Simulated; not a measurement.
# CoO: altered inputs and their outcomes, part 2 of 2

This session on CoO sets out to alter the input in ways that users do by mistake, and trace each outcome to its cause.

DFT PBE, scalar-relativistic, plane waves, PAW.

The input of step 2, to which the differences refer:

```yaml
crystal:
  lattice:
    - [-1.5080001529, 1.5080001529, 2.1072499549]
    - [1.5080001529, -1.5080001529, 2.1072499549]
    - [1.5080001529, 1.5080001529, -2.1072499549]
  atoms:
    - { symbol: Co, position: [0.0, 0.0, 0.0], spin: 2.7 }
    - { symbol: O, position: [0.5, 0.5, 0.0], spin: 0.34 }
basis:
  ecutwfc: 420
kpoints:
  mp_grid: { grid: [20, 20, 20] }
hamiltonian:
  xc: pbe
scf:
  occupations: { method: gaussian, width: 0.1 }
output:
  forces: true
  stress: true
  eigenvalues: true
  populations: true
magnetization:
  spin_polarized: true
```

**5. Trial 3**

The input, input.yaml:

```yaml
crystal:
  lattice:
    - [-2.8497084206, 2.8497084206, 3.982126878]
    - [2.8497084206, -2.8497084206, 3.982126878]
    - [2.8497084206, 2.8497084206, -3.982126878]
  atoms:
    - { symbol: Co, position: [0.0, 0.0, 0.0], spin: 2.73 }
    - { symbol: O, position: [0.5, 0.5, 0.0], spin: 0.35 }
basis:
  ecutwfc: 420
kpoints:
  mp_grid: { grid: [6, 6, 6] }
hamiltonian:
  xc: pbe
scf:
  occupations: { method: gaussian, width: 0.1 }
  max_iter: 98
output:
  forces: true
  stress: true
  eigenvalues: true
  populations: true
magnetization:
  spin_polarized: true
```

On the command line:

```
dft run input.yaml --threads 1 --pin off --max-ram 2560MiB --backend cpu --events-out ev --progress --plain --runs-dir out
```

The log of the run:

```text
Warning: RAYON_NUM_THREADS=1 ignored (pool sized by the plan → 1); use --threads N
Engine: dft, x86_64-unknown-linux-gnu
Pseudopotentials: kind: paw
Pseudopotential: Co, paw, valence charge 17, recommended cutoff 420 eV (normal), Co.paw
Pseudopotential: O, paw, valence charge 6, recommended cutoff 420 eV (normal), O.paw
Functional definition: PBE
  parameter kappa = 0.804
  parameter beta = 0.06672455060314922
  exchange = pbe_x(kappa = kappa, mu = beta*pi^2/3)
  correlation = pbe_c(beta = beta)
Crystal: 2 atoms, lattice volume = 129.353 Å³
Basis set: ecut = 420 eV, 2565 PW (Γ), exchange–correlation on 80×80×80 points (8 copies of the dense FFT grid, shifted against one another)
Bands: 18, of which v1, the nominal top of the filled ones, is band 12 counted from 1 (11 counted from 0)
Symmetry: 16 space group operations
Space group: I4/mmm (ITA 139), of the structure as read, at distance tolerance 5.1e-5 Å
Magnetic group: BNS 139.531 (UNI 1191), of the structure as read, at distance tolerance 5.1e-5 Å
k-points: 30 of 216
Non-local potential: Co, projectors of the file, l = 0: 3, l = 1: 2, l = 2: 3, l = 3: 1
Non-local potential: O, projectors of the file, l = 0: 2, l = 1: 2, l = 2: 1
PAW form: soft (Blöchl's): semilocal exchange-correlation on the pseudo side does not see the compensation charge
PAW one-centre angular grid: Co, 590 points (default); XC on 64 Gauss nodes
PAW one-centre angular grid: O, 110 points (default); XC on 64 Gauss nodes
Starting moments: Σ|m| = 3.08 μB on 2 of 2 sites
Initial wavefunctions: pseudopotential atomic-orbital guess
Functional: x = pbe(κ = 0.804, μ = 0.2195149727645171), c = pbe(β = 0.06672455060314922)
SCF iter   1: F=—  HF=-5685.485770 eV  |F-HF|=—  |Δ(HF+E_count)|=         —  Δρ=1.64e-1 (↑4.83e-2 ↓1.64e-1)  dr2=5.11e1  dr2_m=6.38e0  M=5.000 μB ∫|m|=5.000 μB  β_m=0.30  ethr=3.10e-3  ⟨swp⟩=5.4  Hψ=5555  notcnv=0
Mixer restart at iter 1: flushing history
preconditioner: auto → none  [metal: Δε(μ)=0.014 eV  Ē_g=6.901 eV  σ=0.100 eV  W_gap=0.08  n_scr=14 (ndim 8)  ℏωp=12.6 eV  f_vac=0.445  D(μ)=25.31/eV (n_scr^D=458)  sad-step TF]
SCF iter   2: F=—  HF=-5684.199837 eV  |F-HF|=—  |Δ(HF+E_count)|=    1.29e0  Δρ=4.54e-2 (↑3.06e-2 ↓4.54e-2)  dr2=2.99e0  dr2_m=1.39e0  M=5.000 μB ∫|m|=5.001 μB  β_m=0.32  ethr=3.10e-3  ⟨swp⟩=3.1  Hψ=3276  notcnv=0  defer=30
SCF iter   3: F=—  HF=-5682.284122 eV  |F-HF|=—  |Δ(HF+E_count)|=    1.92e0  Δρ=2.30e-2 (↑2.30e-2 ↓1.78e-2)  dr2=1.12e0  dr2_m=9.53e-2  M=4.289 μB ∫|m|=4.290 μB  β_m=0.34  ethr=3.10e-3  ⟨swp⟩=2.8  Hψ=2455  notcnv=0  defer=24
SCF iter   4: F=—  HF=-5683.021123 eV  |F-HF|=—  |Δ(HF+E_count)|=   7.37e-1  Δρ=2.23e-2 (↑1.15e-2 ↓2.23e-2)  dr2=3.64e-1  dr2_m=1.38e-1  M=4.519 μB ∫|m|=4.520 μB  β_m=0.47  ethr=3.10e-3  ⟨swp⟩=2.0  Hψ=2355  notcnv=0  defer=24
SCF iter   5: F=—  HF=-5683.443851 eV  |F-HF|=—  |Δ(HF+E_count)|=   4.23e-1  Δρ=1.70e-2 (↑4.56e-3 ↓1.70e-2)  dr2=2.09e-1  dr2_m=8.95e-2  M=4.646 μB ∫|m|=4.646 μB  β_m=0.73  ethr=1.58e-3  ⟨swp⟩=2.1  Hψ=2204  notcnv=0  defer=27
SCF iter   6: F=—  HF=-5683.744772 eV  |F-HF|=—  |Δ(HF+E_count)|=         —  Δρ=2.16e-2 (↑1.65e-3 ↓2.16e-2)  dr2=1.98e-1  dr2_m=1.45e-1  M=5.000 μB ∫|m|=5.006 μB  β_m=1.00  ethr=9.09e-4  ⟨swp⟩=3.0  Hψ=2242  notcnv=0  defer=28
Mixer restart at iter 6: flushing history
SCF iter   7: F=—  HF=-5683.702213 eV  |F-HF|=—  |Δ(HF+E_count)|=   4.26e-2  Δρ=9.49e-3 (↑5.54e-3 ↓9.49e-3)  dr2=2.83e-1  dr2_m=1.69e-2  M=4.997 μB ∫|m|=5.004 μB  β_m=0.73  ethr=2.17e-4  ⟨swp⟩=2.6  Hψ=2373  notcnv=0  defer=29
SCF iter   8: F=—  HF=-5683.649940 eV  |F-HF|=—  |Δ(HF+E_count)|=   5.23e-2  Δρ=2.59e-2 (↑9.41e-3 ↓2.59e-2)  dr2=1.65e0  dr2_m=1.03e-1  M=5.000 μB ∫|m|=5.004 μB  β_m=0.41  ethr=2.17e-4  ⟨swp⟩=3.0  Hψ=2538  notcnv=0  defer=29  recentre
[... 27 lines left out ...]
SCF 1 converged in 34 iterations: F = -5683.754190 eV  dr2 = 7.52e-8
Symmetry: 4 space group operations
k-points: 68 of 216
Initial density: read from a saved state, or passed on in memory by an earlier SCF of this step, an earlier step, the calling program or the single point that the run made first
Starting moments: Σ|m| = 3.08 μB on 2 of 2 sites; this step starts from the density that it was given
Initial wavefunctions: those read from a saved state, or passed on in memory by an earlier step or the calling program
[... 2 lines left out ...]
preconditioner: auto → none  [metal: Δε(μ)=0.001 eV  Ē_g=6.994 eV  σ=0.100 eV  W_gap=0.01  n_scr=14 (ndim 8)  ℏωp=12.6 eV  f_vac=0.485  D(μ)=10.89/eV (n_scr^D=136)]
[... 20 lines left out ...]
SCF 2 converged in 21 iterations: F = -5683.941772 eV  dr2 = 2.90e-9
[... 2 lines left out ...]
preconditioner: auto → none  [metal: Δε(μ)=0.042 eV  Ē_g=6.937 eV  σ=0.100 eV  W_gap=0.23  n_scr=14 (ndim 8)  ℏωp=12.6 eV  f_vac=0.488  D(μ)=7.24/eV (n_scr^D=64)]
[... 1 line left out ...]
SCF 3 converged in 2 iterations: F = -5683.941772 eV  dr2 = 1.26e-8
Symmetry: 2 space group operations
k-points: 112 of 216
iter 1 solved again at ethr=5.50e-11 eV; its pass at ethr=4.35e-6 eV (dr2=1.27e-8 eV) is discarded
SCF iter   1: F=—  HF=-5683.941772 eV  |F-HF|=—  |Δ(HF+E_count)|=         —  Δρ=2.85e-6 (↑1.58e-6 ↓2.85e-6)  dr2=1.27e-8  dr2_m=3.30e-9  M=1.598 μB ∫|m|=4.451 μB  ethr=5.50e-11  ⟨swp⟩=1.0  Hψ=22622  notcnv=0
SCF iter   2: F=—  HF=-5684.011005 eV  |F-HF|=—  |Δ(HF+E_count)|=   6.92e-2  Δρ=3.95e-2 (↑2.23e-2 ↓3.95e-2)  dr2=2.90e0  dr2_m=5.73e-1  M=2.455 μB ∫|m|=4.609 μB  ethr=4.35e-6  ⟨swp⟩=1.0  Hψ=21881  notcnv=0
SCF iter   3: F=—  HF=-5683.942414 eV  |F-HF|=—  |Δ(HF+E_count)|=   6.86e-2  Δρ=4.24e-3 (↑2.99e-3 ↓4.24e-3)  dr2=3.96e-2  dr2_m=8.22e-3  M=1.683 μB ∫|m|=4.446 μB  ethr=4.35e-6  ⟨swp⟩=1.0  Hψ=12637  notcnv=0
SCF iter   4: F=—  HF=-5683.941582 eV  |F-HF|=—  |Δ(HF+E_count)|=   8.32e-4  Δρ=4.88e-4 (↑3.04e-4 ↓4.88e-4)  dr2=4.87e-4  dr2_m=9.04e-5  M=1.608 μB ∫|m|=4.452 μB  ethr=4.35e-6  ⟨swp⟩=1.0  Hψ=10752  notcnv=0
an SCF along what the orbitals of the run's state read of its open shells (or to have them read: on a GPU, or by another smearing), with 14 of the crystal's symmetry operations given up (112 k-points in place of 30), reached no lower state that the run goes on to. This is no proof of a minimum
iter 1 solved again at ethr=4.35e-10 eV; its pass at ethr=4.35e-6 eV (dr2=1.02e-6 eV) is discarded
SCF iter   1: F=—  HF=-5683.941772 eV  |F-HF|=—  |Δ(HF+E_count)|=         —  Δρ=2.86e-6 (↑1.58e-6 ↓2.86e-6)  dr2=1.27e-8  dr2_m=3.32e-9  M=1.598 μB ∫|m|=4.451 μB  ethr=4.35e-10  ⟨swp⟩=1.8  Hψ=24933  notcnv=0
SCF iter   2: F=—  HF=-5683.952815 eV  |F-HF|=—  |Δ(HF+E_count)|=   1.10e-2  Δρ=1.92e-2 (↑1.45e-2 ↓1.92e-2)  dr2=9.44e-1  dr2_m=1.61e-1  M=2.046 μB ∫|m|=4.473 μB  ethr=4.35e-6  ⟨swp⟩=1.0  Hψ=14394  notcnv=0
SCF iter   3: F=—  HF=-5683.931326 eV  |F-HF|=—  |Δ(HF+E_count)|=   2.15e-2  Δρ=1.66e-3 (↑7.44e-4 ↓1.66e-3)  dr2=2.93e-3  dr2_m=5.13e-4  M=1.632 μB ∫|m|=4.485 μB  ethr=4.35e-6  ⟨swp⟩=1.0  Hψ=7537  notcnv=0
SCF iter   4: F=—  HF=-5683.943348 eV  |F-HF|=—  |Δ(HF+E_count)|=   1.20e-2  Δρ=6.98e-3 (↑4.86e-3 ↓6.98e-3)  dr2=1.13e-1  dr2_m=1.94e-2  M=1.441 μB ∫|m|=4.445 μB  ethr=4.35e-6  ⟨swp⟩=1.0  Hψ=9009  notcnv=0
an SCF along what the orbitals of the run's state read of its open shells (or to have them read: on a GPU, or by another smearing), with 12 of the crystal's symmetry operations given up (68 k-points in place of 30), reached no lower state that the run goes on to. This is no proof of a minimum
SCF converged after 2 iterations
Stability not told: the SCF's own minimisation came to no verdict on its close; the lowest value that the minimisation read is 1.3e-2 (residual 2.8e-5): no lower mode is shown, and none is ruled out
Magnetization: 1.5980 μB (12.2990 up, 10.7010 down)
Absolute magnetization: 4.4509 μB (∫|ρ↑−ρ↓|, with the PAW one-centre terms)
Spin contamination: 1.3435 ħ² per cell (⟨S²⟩ above its minimum at these occupations)
Per-site moments (μB) at R_I (Å): [(2.8156483363929614, 1.642627337175), (-1.4168058324391353, 1.642627337175)]
Free energy (F): -5683.941772 eV
Harris-Foulkes:  -5683.941772 eV  (|F-HF|=8.89e-9)
Internal energy: -5683.905586 eV  (E = F + TS)
E sigma→0 (E₀):  -5683.923679 eV
Entropy (-TS):   -0.036186 eV (-18.093 meV/atom)
Fermi energy:    -2.245643 eV
--- Per-component energies (eV) ---
  E_band       = -637.330285
  E_kinetic    = 610.171858
  E_local      = -5810.695251  (includes V_loc(G=0)·N_el)
  E_nonlocal   = 526.052860
  E_hartree    = 2433.146849
  E_xc         = -221.140608
  E_vxc        = -283.169684  (∫ρ·V_xc dr)
  E_paw        = -1685.777203  (= ΣΔE_a)
  E_vpaw       = -545.979718  (= ΣTr[D̂ρ^β])
  E_aug_tail   = 0.002345  (compensation charges beyond the density's cutoff)
  E_ewald      = -1535.666436
  E_smearing   = -0.036186  (= −TS)
  E_closure    = -0.000000  (closes the sum)
  Σ components = -5683.941772   (vs F -5683.941772, Δ=0.00e0)
--- Forces (eV/Å), atoms counted from 1 ---
  atom   1  Co    -0.00000000     0.00000000    -0.00000000
  atom   2  O      0.00000000     0.00000000     0.00000000
  max |Σ_I F_I| component: 2.76e-30 eV/Å
--- Stress (GPa, compression-positive) ---
       -1.461576      -0.000000       0.000000
       -0.000000      -1.721629       0.006188
        0.000000       0.006161      -2.175890
  P = ⅓ Tr σ = -1.7864 GPa (-17.864 kbar)
--- Band table (eV; the first three rows and the last of 136) ---
  k-point 0 ↑: bands = ["-97.9827", "-61.3820", "-61.3305", "-61.3162", "-16.7204", "-4.9287", "-4.9240", "-4.2083", "-3.8730", "-3.8673", "-3.1736", "-2.4850", "-2.3111", "-1.6513", "3.0020", "3.0643", "3.0775", "4.8008"]
  k-point 1 ↑: bands = ["-97.9827", "-61.3820", "-61.3305", "-61.3162", "-16.7198", "-4.9315", "-4.9234", "-4.2066", "-3.8711", "-3.8657", "-3.1423", "-2.4169", "-2.3255", "-1.6074", "2.2000", "2.8174", "2.8392", "5.5843"]
  k-point 2 ↑: bands = ["-97.9826", "-61.3820", "-61.3305", "-61.3162", "-16.7185", "-4.9333", "-4.9211", "-4.2027", "-3.8700", "-3.8582", "-2.9428", "-2.3899", "-2.3570", "-1.6557", "1.4600", "2.5002", "2.5105", "4.8781"]
  k-point 67 ↓: bands = ["-95.4235", "-58.8507", "-58.7974", "-58.7948", "-19.0968", "-5.1910", "-4.1981", "-3.6044", "-2.5634", "-2.5327", "-2.2799", "-1.4205", "-1.3157", "-1.2564", "1.6857", "3.0203", "3.0371", "4.6876"]
--- Löwdin populations: 2 sites ---
  site symbol       q [e]    m [muB]
     0     Co     16.4858     3.0340
     1      O      6.4562    -1.4528
  spilling = 0.002520 (of n_electrons = 23.000000)
```

Run time: 6.7 min. Hardware: 1 thread of Intel Xeon at 2.70GHz, shared host; peak memory 1.2 GiB.

Cause: The run ends without an error, yet its numbers are not those of the crystal and state that were meant. The fault is lattice vectors in bohr read as angstrom. Every length is 1.89 times too long, so the atoms are nearly free. It gives an energy at zero smearing 4.09 eV per atom above the sound run's, a pressure of -1.8 GPa against 0.0 and site moments Co +2.82, O -1.42 μB against Co +2.48, O +0.32. The cure is the vectors in angstrom.

**6. Outcome**

What follows sums up all 2 parts.

| quantity | value |
| --- | --- |
| trial 1 | a cutoff far under the potentials' need: converged, wrong result |
| trial 2 | too few bands for the starting moment: refused |
| trial 3 | lattice vectors in bohr read as angstrom: converged, wrong result |

What this shows: Of the 3 altered inputs in this session: 1 refused and 2 finished with a wrong result. Those that finish are the dangerous kind: their numbers look like results, and only the log's warnings or a comparison with a sound run give them away. In some runs cutoff or mesh lie under the advised values, so their numbers carry a basis error. With one magnetic atom in the cell only ferromagnetic order fits, and no U was applied, so an antiferromagnetic state was not tested. Without a U such compounds often come out metallic though many are antiferromagnetic insulators.
